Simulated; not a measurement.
# LaMg3: from the listed structure to its properties

Aim: for LaMg3, relax cell and atoms and see whether it has a gap, which orbitals make up the states near it and how charge is shared.

Computed with an electronic-structure code (DFT LDA, scalar-relativistic, plane waves, PAW, unless a step's input says otherwise).

**Measured values to compare with.**

From “Magnetic properties of the heavy fermion antiferromagnet CeMg3”, 2010, arxiv:1011.5414, for a bulk crystal of LaMg3: lattice constant a 7.468 Å.

The results are compared with them further down.

### Step 1. The system as given

It takes space group Fm-3m (No. 225, cubic). Conventional cell: a = 7.493 Å, b = 7.493 Å, c = 7.493 Å, α = 90.00°, β = 90.00°, γ = 90.00°. La (site symmetry m-3m) is surrounded by 8 Mg at 3.24 Å. Mg (site symmetry m-3m) is surrounded by 8 Mg at 3.24 Å. Mg (site symmetry -43m) has 4 La at 3.24 Å and 4 Mg at 3.24 Å as nearest neighbours.

As a file:

```cif
data_structure
_symmetry_space_group_name_H-M 'P 1'
_symmetry_Int_Tables_number 1
_cell_length_a 5.2984
_cell_length_b 5.2984
_cell_length_c 5.2984
_cell_angle_alpha 60.000
_cell_angle_beta 60.000
_cell_angle_gamma 60.000
_cell_volume 105.17
loop_
_atom_site_label
_atom_site_type_symbol
_atom_site_fract_x
_atom_site_fract_y
_atom_site_fract_z
_atom_site_occupancy
La1 La 0.00000 0.00000 0.00000 1
Mg1 Mg 0.50000 0.50000 0.50000 1
Mg2 Mg 0.25000 0.25000 0.25000 1
Mg3 Mg 0.75000 0.75000 0.75000 1
```

Source of the structure: the Crystallography Open Database.

### Step 2. A first look at the start

input.yaml

```yaml
crystal:
  lattice:
    - [0.0, 3.7465, 3.7465]
    - [3.7465, 0.0, 3.7465]
    - [3.7465, 3.7465, 0.0]
  atoms:
    - { symbol: La, position: [0.0, 0.0, 0.0] }
    - { symbol: Mg, position: [0.5, 0.5, 0.5] }
    - { symbol: Mg, position: [0.25, 0.25, 0.25] }
    - { symbol: Mg, position: [0.75, 0.75, 0.75] }
basis:
  ecutwfc: 420
kpoints:
  mp_grid: { grid: [4, 4, 4] }
hamiltonian:
  xc: lda
scf:
  occupations: { method: gaussian, width: 0.1 }
output:
  forces: true
  stress: true
  eigenvalues: true
```

Command:

```bash
$ dft run input.yaml --threads 2 --pin off --max-ram 5120MiB --backend cpu --events-out ev --progress --plain --runs-dir out
```

Output, cut to the lines that bear on the results:

```text
[...]
SCF converged after 6 iterations
Free energy (F): -11781.409598 eV
[...]
E sigma→0 (E₀):  -11781.407233 eV
Entropy (-TS):   -0.004730 eV (-1.182 meV/atom)
Fermi energy:    7.092667 eV
[...]
--- Forces (eV/Å), atoms counted from 1 ---
  atom   1  La    -0.00000000     0.00000000     0.00000000
  atom   2  Mg     0.00000000    -0.00000000    -0.00000000
  atom   3  Mg    -0.00000000     0.00000000    -0.00000000
  atom   4  Mg     0.00000000    -0.00000000     0.00000000
[...]
--- Stress (GPa, compression-positive) ---
       -2.209936      -0.000000      -0.000000
        0.000000      -2.209936       0.000000
       -0.000000       0.000000      -2.209936
  P = ⅓ Tr σ = -2.2099 GPa (-22.099 kbar)
--- Band table (eV; the first three rows and the last of 8) ---
  k-point 0: bands = ["-67.7680", "-67.7414", "-67.7412", "-35.1930", "-35.1930", "-35.1930", "-35.1706", "-35.1706", "-35.1706", "-35.1673", "-35.1673", "-35.1673", "-25.7268", "-9.3957", "-9.3957", "-9.3957", "1.4976", "6.4257", "6.4257", "6.4257", "7.9599", "8.0229", "8.0229", [...]
[...]
```

Run time: 1.8 s. Hardware: 2 threads of Intel Xeon at 2.50GHz (Skylake/Cascade Lake), shared host; peak memory 0.35 GiB.

The probe gives pressure -2.2 GPa, largest force 0.00 eV/Å, gap on this mesh none (metal). By this gap the next run takes a mesh of 10×10×10.

### Step 3. Relaxing cell and atoms

Edit input.yaml of step 2 so:

```diff
@@ -13,3 +13,3 @@
 kpoints:
-  mp_grid: { grid: [4, 4, 4] }
+  mp_grid: { grid: [10, 10, 10] }
 hamiltonian:
@@ -22 +22,10 @@
   eigenvalues: true
+  write_density: true
+  write_potential: true
+  elf: true
+  volumetric_format: npy
+relax:
+  adjacent_minimum: "off"
+  f_tol: 0.005
+  max_steps: 80
+  cell: { stress_tol: 0.05 }
```

Command:

```bash
$ dft run input.yaml --threads 2 --pin off --max-ram 5120MiB --backend cpu --events-out ev --progress --plain --runs-dir out
```

Output:

```text
Warning: RAYON_NUM_THREADS=2 ignored (pool sized by the plan → 2); use --threads N
Engine: dft, x86_64-unknown-linux-gnu
Pseudopotentials: kind: paw
Pseudopotential: La, paw, valence charge 11, recommended cutoff 420 eV (normal), La.paw
Pseudopotential: Mg, paw, valence charge 10, recommended cutoff 420 eV (normal), Mg.paw
Functional definition: SPW92
  exchange = slater_x
  correlation = pw_c
Crystal: 4 atoms, lattice volume = 105.174 Å³
Basis set: ecut = 420 eV, 2085 PW (Γ)
Bands: 25, of which v1, the nominal top of the filled ones, is band 21 counted from 1 (20 counted from 0)
Symmetry: 48 space group operations
Space group: Fm-3m (ITA 225), of the structure as read, at distance tolerance 4.7e-5 Å
k-points: 47 of 1000
Non-local potential: La, projectors of the file, l = 0: 3, l = 1: 2, l = 2: 2, l = 3: 3
Non-local potential: Mg, projectors of the file, l = 0: 3, l = 1: 2, l = 2: 1
PAW form: soft (Blöchl's): semilocal exchange-correlation on the pseudo side does not see the compensation charge
PAW frozen core: La, regenerated for the run's functional, and the local potential with it (the file was generated under x = pbe(κ = 0.804, μ = 0.2195149727645171), c = pbe(β = 0.06672455060314922))
PAW frozen core: Mg, regenerated for the run's functional, and the local potential with it (the file was generated under x = pbe(κ = 0.804, μ = 0.2195149727645171), c = pbe(β = 0.06672455060314922))
PAW one-centre angular grid: La, 590 points (default); XC on 64 Gauss nodes
PAW one-centre angular grid: Mg, 110 points (default); XC on 64 Gauss nodes
Initial density: superposition of atomic densities (neutral atoms: chi_scale 0, normalization atom), corrected by the library's trained network
Initial wavefunctions: pseudopotential atomic-orbital guess
Functional: x = slater, c = lda
SCF iter   1: F=—  HF=-11781.425532 eV  |F-HF|=—  |Δ(HF+E_count)|=         —  Δρ=5.95e-3  dr2=1.74e-2  ethr=1.77e-3  ⟨swp⟩=5.3  Hψ=4501  notcnv=0
preconditioner: auto → Kerker (q_TF=auto, 2.332 Å⁻¹)  [metal: Δε(μ)=0.030 eV  Ē_g=3.128 eV  σ=0.100 eV  W_gap=0.17  n_scr=14 (ndim 8)  ℏωp=10.9 eV  f_vac=0.000  D(μ)=2.60/eV (n_scr^D=14)]
SCF iter   2: F=—  HF=-11781.412719 eV  |F-HF|=—  |Δ(HF+E_count)|=   1.28e-2  Δρ=2.27e-3  dr2=2.93e-3  ethr=4.26e-5  ⟨swp⟩=2.7  Hψ=2775  notcnv=0  defer=5
SCF iter   3: F=—  HF=-11781.411718 eV  |F-HF|=—  |Δ(HF+E_count)|=   1.00e-3  Δρ=6.28e-4  dr2=4.96e-4  ethr=7.14e-6  ⟨swp⟩=2.3  Hψ=2357  notcnv=0  defer=5
SCF iter   4: F=—  HF=-11781.411678 eV  |F-HF|=—  |Δ(HF+E_count)|=   3.96e-5  Δρ=1.30e-4  dr2=2.27e-5  ethr=1.21e-6  ⟨swp⟩=2.0  Hψ=1363  notcnv=0  defer=5
SCF iter   5: F=—  HF=-11781.411670 eV  |F-HF|=—  |Δ(HF+E_count)|=   7.86e-6  Δρ=3.40e-5  dr2=1.81e-6  ethr=5.53e-8  ⟨swp⟩=2.0  Hψ=1582  notcnv=0  defer=5
SCF iter   6: F=—  HF=-11781.411670 eV  |F-HF|=—  |Δ(HF+E_count)|=   3.10e-7  Δρ=1.22e-5  dr2=2.30e-7  ethr=4.41e-9  ⟨swp⟩=2.0  Hψ=1533  notcnv=0  defer=5
SCF iter   7: F=-11781.411670 eV  HF=-11781.411670 eV  |F-HF|=7.39e-10  |Δ(HF+E_count)|=   3.88e-8  Δρ=1.44e-6  dr2=2.29e-9  ethr=2.44e-10  ⟨swp⟩=11.6  Hψ=8387  notcnv=0
SCF 1 converged in 7 iterations: F = -11781.411670 eV  dr2 = 2.29e-9
relax step   1: F+E_penalty+E_count = -11781.41166990 eV  Δ(F+E_penalty+E_count) = +0.000e0 eV  max|allowed force component| = 4.048e-18 eV/Å  Δτ_max = 0.0000 Å  P = -2.395 GPa  Ω = 105.174 Å³  (7 SCF iters, dr2 threshold 1.00e-7 eV, accepted)
Crystal: 4 atoms, lattice volume = 99.007 Å³
Basis set: ecut = 420 eV, 1917 PW (Γ)
Initial density: handed on by an earlier stage of this run
Initial wavefunctions: those handed on with the density
iter 1 solved again at ethr=7.06e-6 eV; its pass at ethr=3.10e-3 eV (dr2=2.90e-3 eV) is discarded
SCF iter   1: F=—  HF=-11781.464759 eV  |F-HF|=—  |Δ(HF+E_count)|=         —  Δρ=1.50e-3  dr2=2.93e-3  ethr=7.06e-6  ⟨swp⟩=2.1  Hψ=7288  notcnv=0
preconditioner: auto → Kerker (q_TF=auto, 2.355 Å⁻¹)  [metal: Δε(μ)=0.025 eV  Ē_g=3.374 eV  σ=0.100 eV  W_gap=0.14  n_scr=14 (ndim 8)  ℏωp=11.2 eV  f_vac=0.000  D(μ)=2.46/eV (n_scr^D=14)]
SCF iter   2: F=—  HF=-11781.463834 eV  |F-HF|=—  |Δ(HF+E_count)|=   9.26e-4  Δρ=9.15e-4  dr2=1.28e-3  ethr=7.06e-6  ⟨swp⟩=1.0  Hψ=1175  notcnv=0
SCF iter   3: F=—  HF=-11781.463214 eV  |F-HF|=—  |Δ(HF+E_count)|=   6.20e-4  Δρ=1.55e-4  dr2=3.80e-5  ethr=3.11e-6  ⟨swp⟩=2.0  Hψ=1456  notcnv=0
SCF iter   4: F=—  HF=-11781.463204 eV  |F-HF|=—  |Δ(HF+E_count)|=   9.64e-6  Δρ=2.94e-5  dr2=8.22e-7  ethr=9.26e-8  ⟨swp⟩=2.0  Hψ=1578  notcnv=0
SCF iter   5: F=-11781.463204 eV  HF=-11781.463204 eV  |F-HF|=4.12e-8  |Δ(HF+E_count)|=   1.04e-9  Δρ=9.92e-6  dr2=1.10e-7  ethr=9.76e-10  ⟨swp⟩=12.4  Hψ=9721  notcnv=0
SCF 2 converged in 5 iterations: F = -11781.463204 eV  dr2 = 1.10e-7
  Residual-converged pass: ⟨swp⟩=1.0  Hψ=1363  notcnv=0  max |occ|·‖R‖ = 7.0e-9 eV (tolerance 1.0e-8 eV)  dr2=1.10e-7  dr2_onsite=1.90e-8  max |Δocc| = 2.2e-10
relax step   2: F+E_penalty+E_count = -11781.46320434 eV  Δ(F+E_penalty+E_count) = -5.153e-2 eV  max|allowed force component| = 5.378e-17 eV/Å  Δτ_max = 0.0000 Å  P = -0.163 GPa  Ω = 99.007 Å³  energy of the carried Pulay correction = +1.568e-4 eV  (5 SCF iters, dr2 threshold 4.00e-7 eV, accepted)
Crystal: 4 atoms, lattice volume = 98.585 Å³
iter 1 solved again at ethr=3.40e-8 eV; its pass at ethr=3.10e-3 eV (dr2=1.39e-5 eV) is discarded
SCF iter   1: F=—  HF=-11781.463420 eV  |F-HF|=—  |Δ(HF+E_count)|=         —  Δρ=1.13e-4  dr2=1.66e-5  ethr=3.40e-8  ⟨swp⟩=3.1  Hψ=7160  notcnv=0
preconditioner: auto → Kerker (q_TF=auto, 2.357 Å⁻¹)  [metal: Δε(μ)=0.022 eV  Ē_g=3.381 eV  σ=0.100 eV  W_gap=0.12  n_scr=14 (ndim 8)  ℏωp=11.2 eV  f_vac=0.000  D(μ)=2.45/eV (n_scr^D=14)]
SCF iter   2: F=—  HF=-11781.463414 eV  |F-HF|=—  |Δ(HF+E_count)|=   5.38e-6  Δρ=6.88e-5  dr2=7.24e-6  ethr=3.40e-8  ⟨swp⟩=1.0  Hψ=1176  notcnv=0
SCF iter   3: F=—  HF=-11781.463410 eV  |F-HF|=—  |Δ(HF+E_count)|=   3.65e-6  Δρ=1.26e-5  dr2=2.61e-7  ethr=1.77e-8  ⟨swp⟩=2.0  Hψ=1556  notcnv=0
SCF iter   4: F=-11781.463410 eV  HF=-11781.463410 eV  |F-HF|=4.66e-9  |Δ(HF+E_count)|=   7.55e-8  Δρ=3.08e-6  dr2=6.07e-9  ethr=1.62e-10  ⟨swp⟩=10.9  Hψ=8844  notcnv=0
SCF 3 converged in 4 iterations: F = -11781.463410 eV  dr2 = 6.07e-9
relax step   3: F+E_penalty+E_count = -11781.46341041 eV  Δ(F+E_penalty+E_count) = -2.061e-4 eV  max|allowed force component| = 5.262e-17 eV/Å  Δτ_max = 0.0000 Å  P = +0.016 GPa  Ω = 98.585 Å³  energy of the carried Pulay correction = +1.679e-4 eV  (4 SCF iters, dr2 threshold 6.64e-8 eV, accepted)
Initial wavefunctions: pseudopotential atomic-orbital guess (no wavefunctions were taken with the density)
iter 1 solved again at ethr=1.72e-8 eV; its pass at ethr=3.10e-3 eV (dr2=7.05e-6 eV) is discarded
SCF iter   1: F=—  HF=-11781.463281 eV  |F-HF|=—  |Δ(HF+E_count)|=         —  Δρ=1.41e-5  dr2=2.96e-8  ethr=1.72e-8  ⟨swp⟩=4.6  Hψ=8733  notcnv=0
SCF iter   2: F=—  HF=-11781.463282 eV  |F-HF|=—  |Δ(HF+E_count)|=   9.76e-7  Δρ=6.75e-6  dr2=7.61e-9  ethr=7.22e-11  ⟨swp⟩=2.5  Hψ=2057  notcnv=0
SCF iter   3: F=—  HF=-11781.463282 eV  |F-HF|=—  |Δ(HF+E_count)|=   6.98e-9  Δρ=1.47e-6  dr2=9.84e-10  ethr=1.86e-11  ⟨swp⟩=2.9  Hψ=2243  notcnv=0
SCF iter   4: F=—  HF=-11781.463282 eV  |F-HF|=—  |Δ(HF+E_count)|=  4.37e-11  Δρ=2.69e-7  dr2=4.74e-11  ethr=2.40e-12  ⟨swp⟩=2.0  Hψ=1334  notcnv=0
SCF iter   5: F=-11781.463282 eV  HF=-11781.463282 eV  |F-HF|=0.00e0  |Δ(HF+E_count)|=  5.46e-12  Δρ=2.87e-8  dr2=8.03e-13  ethr=1.00e-12  ⟨swp⟩=6.0  Hψ=4844  notcnv=0
SCF 4 converged in 5 iterations: F = -11781.463282 eV  dr2 = 8.03e-13
relax step   4: F+E_penalty+E_count = -11781.46328154 eV  Δ(F+E_penalty+E_count) = +1.289e-4 eV  max|allowed force component| = 6.072e-17 eV/Å  Δτ_max = 0.0000 Å  P = +0.014 GPa  Ω = 98.585 Å³  stress off target by 1.42e-2 GPa  SCF on the basis re-selected at this cell (its energy is not comparable with the rows above)  (5 SCF iters)
basis re-selected at this cell: Δ(F+E_penalty+E_count) = +1.289e-4 eV, ΔP = -0.001 GPa vs the last step (what re-selecting the basis moved, of the pressure what is left beyond the Pulay correction that the steps carried, after the strain that the cell walked since its last selection, with what the two solves' SCF thresholds leave and, on support functions, any second-order correction that the steps lacked; it is no measure of the basis error at this ecutwfc). This SCF's stress stands 1.42e-2 GPa from its target on what of the cell is left free (relax.cell.stress_tol is 5.00e-2 GPa) and its largest allowed force component is 6.07e-17 eV/Å (relax.f_tol is 5.00e-3 eV/Å): within both
SCF converged after 5 iterations
Free energy (F): -11781.463282 eV
Harris-Foulkes:  -11781.463282 eV  (|F-HF|=0.00e0)
Internal energy: -11781.451052 eV  (E = F + TS)
E sigma→0 (E₀):  -11781.457167 eV
Entropy (-TS):   -0.012229 eV (-3.057 meV/atom)
Fermi energy:    7.878721 eV
--- Per-component energies (eV) ---
  E_band       = -1072.206021
  E_kinetic    = 420.790359
  E_local      = -5138.210703  (includes V_loc(G=0)·N_el)
  E_nonlocal   = 388.468623
  E_hartree    = 1833.869334
  E_xc         = -224.313453
  E_vxc        = -259.174647  (∫ρ·V_xc dr)
  E_paw        = -6056.944591  (= ΣΔE_a)
  E_vpaw       = -151.818362  (= ΣTr[D̂ρ^β])
  E_aug_tail   = 0.000003  (compensation charges beyond the density's cutoff)
  E_ewald      = -3005.884779
  E_core_change = 0.774154  (= ΣΔE_core)
  E_smearing   = -0.012229  (= −TS)
  E_closure    = 0.000000  (closes the sum)
  Σ components = -11781.463282   (vs F -11781.463282, Δ=0.00e0)
--- Forces (eV/Å), atoms counted from 1 ---
  atom   1  La    -0.00000000    -0.00000000    -0.00000000
  atom   2  Mg     0.00000000     0.00000000     0.00000000
  atom   3  Mg    -0.00000000    -0.00000000    -0.00000000
  atom   4  Mg     0.00000000     0.00000000     0.00000000
  max |Σ_I F_I| component: 2.31e-18 eV/Å
--- Stress (GPa, compression-positive) ---
        0.014222      -0.000000      -0.000000
       -0.000000       0.014222      -0.000000
       -0.000000      -0.000000       0.014222
  P = ⅓ Tr σ = 0.0142 GPa (0.142 kbar)
--- Band table (eV; the first three rows and the last of 47) ---
  k-point 0: bands = ["-67.0337", "-67.0332", "-66.9944", "-34.4641", "-34.4641", "-34.4641", "-34.4624", "-34.4624", "-34.4624", "-34.4181", "-34.4181", "-34.4181", "-24.9244", "-8.6260", "-8.6260", "-8.6260", "1.9555", "6.9858", "6.9858", "6.9858", "8.6411", "8.6411", "8.7246", "9.0274", "9.0274"]
  k-point 1: bands = ["-67.0336", "-67.0332", "-66.9944", "-34.4643", "-34.4642", "-34.4642", "-34.4625", "-34.4625", "-34.4622", "-34.4181", "-34.4180", "-34.4180", "-24.9240", "-8.6355", "-8.6272", "-8.6272", "2.0635", "6.7268", "7.0264", "7.0264", "8.3672", "8.3672", "8.8368", "9.0133", "9.2746"]
  k-point 2: bands = ["-67.0336", "-67.0333", "-66.9944", "-34.4645", "-34.4642", "-34.4642", "-34.4626", "-34.4626", "-34.4620", "-34.4182", "-34.4179", "-34.4179", "-24.9230", "-8.6600", "-8.6304", "-8.6304", "2.3764", "6.1810", "7.0760", "7.0760", "8.1555", "8.1555", "8.6832", "9.2507", "9.4892"]
  k-point 46: bands = ["-67.0334", "-67.0334", "-66.9944", "-34.4666", "-34.4647", "-34.4646", "-34.4629", "-34.4609", "-34.4609", "-34.4185", "-34.4179", "-34.4174", "-24.9192", "-8.6977", "-8.6794", "-8.6599", "4.6462", "5.2389", "5.3107", "6.3148", "8.3154", "8.8455", "9.4221", "9.5262", "9.5852"]
--- Relaxed structure (3 steps of the walk, 3 accepted, 1 SCFs on fresh bases) ---
  F+E_penalty+E_count = -11781.46328154 eV   max|allowed force component| = 6.072e-17 eV/Å   (the final SCF, on the basis selected at the relaxed cell)
  cell:  # Å, volume = 98.5845 Å³
    - [9.935975464146399e-34, 3.6665663920495115, 3.6665663920495115]
    - [3.6665663920495115, 1.350273588717331e-33, 3.6665663920495115]
    - [3.6665663920495115, 3.6665663920495115, 9.17166965921206e-34]
  atoms:
    - { symbol: La, position: [2.043694115445362e-34, -2.224418724033014e-34, -2.5975815732464064e-34] }
    - { symbol: Mg, position: [0.5, 0.5, 0.5] }
    - { symbol: Mg, position: [0.25, 0.25, 0.25] }
    - { symbol: Mg, position: [0.7499999999999999, 0.7499999999999999, 0.7499999999999999] }
```

Run time: 26 s. Hardware: 2 threads of Intel Xeon at 2.50GHz (Skylake/Cascade Lake), shared host; peak memory 0.46 GiB.

The steps of the relaxation:

| step | energy from step 1 (eV/cell) | largest force component (eV/Å) | pressure (GPa) | volume (Å³) |
| --- | --- | --- | --- | --- |
| 1 | 0.0000 | 0.0000 | -2.40 | 105.17 |
| 2 | -0.0515 | 0.0000 | -0.16 | 99.01 |
| 3 | -0.0517 | 0.0000 | 0.02 | 98.58 |
| 4 | -0.0516 | 0.0000 | 0.01 | 98.58 |

Step 1 is the start. Step 4 repeats the geometry before it on a plane-wave basis chosen anew for that cell, so its energy need not be comparable with the rows above.

Lengths and angles in the start's conventional setting:

|  | before | after | change |
| --- | --- | --- | --- |
| a (Å) | 7.493 | 7.333 | -2.1 % |
| b (Å) | 7.493 | 7.333 | -2.1 % |
| c (Å) | 7.493 | 7.333 | -2.1 % |
| volume (Å³/atom) | 26.29 | 24.65 | -6.3 % |
| shortest distance (Å) | 3.245 | 3.175 | -2.1 % |
| space group (0.01 Å) | Fm-3m | Fm-3m | same |

The run keeps the 48 symmetry operations of the start, so it could not have lowered the symmetry.

Axes a, b and c in the maps are those of this run's conventional cell (a, b, c = 7.333, 7.333, 7.333 Å).

Density in a lattice plane of the grid's cell (edges 7.33 and 7.33 Å, at 0.000 of the third edge), which holds La and Mg.

Ten even steps from ' ' (0.09 e/Å³) to '@' (31.36 e/Å³):
```
                      ..--..                    
                                                
                                                
                                                
                                                
                                                
                                                
                                                
--..                                          ..
@@++                                          ++
--..                                          ..
                                                
                                                
                                                
                                                
                                                
                                                
                                                
                      ..--..                    
                      ++@@++                    
```
Columns run along the first of these edges and rows up along the second, over one cell in 24 and 20 even steps from the bottom left corner. Atoms in the plane (fractional): La at (0.00, 0.00), La at (0.50, 0.50), Mg at (0.00, 0.50), Mg at (0.50, 0.00).

ELF in the same plane.

Ten even steps from '0' (0.02) to '9' (0.82):
```
369941243024442034214996
999621356201210265312699
764213577631113677531246
111235777654345677753211
123467876432123467876432
345677753211111235777654
113677531246764213577631
210265312699999621356201
442034214996369941243024
234023115992029951132043
442034214996369941243024
210265312699999621356201
113677531246764213577631
345677753211111235777654
123467876432123467876432
111235777654345677753211
764213577631113677531246
999621356201210265312699
369941243024442034214996
029951132043234023115992
```
Columns run along the first of these edges and rows up along the second, over one cell in 24 and 20 even steps from the bottom left corner. Atoms in the plane (fractional): La at (0.00, 0.00), La at (0.50, 0.50), Mg at (0.00, 0.50), Mg at (0.50, 0.00).

Both are smooth fields of the valence electrons: close to the nuclei they are not physical.

The highest ELF values outside the cores: 0.67 between the atoms, 1.8 Å from Mg; 0.67 on the Mg–Mg line, 1.5 Å from Mg.

(Part 1 of 2 ends here.)
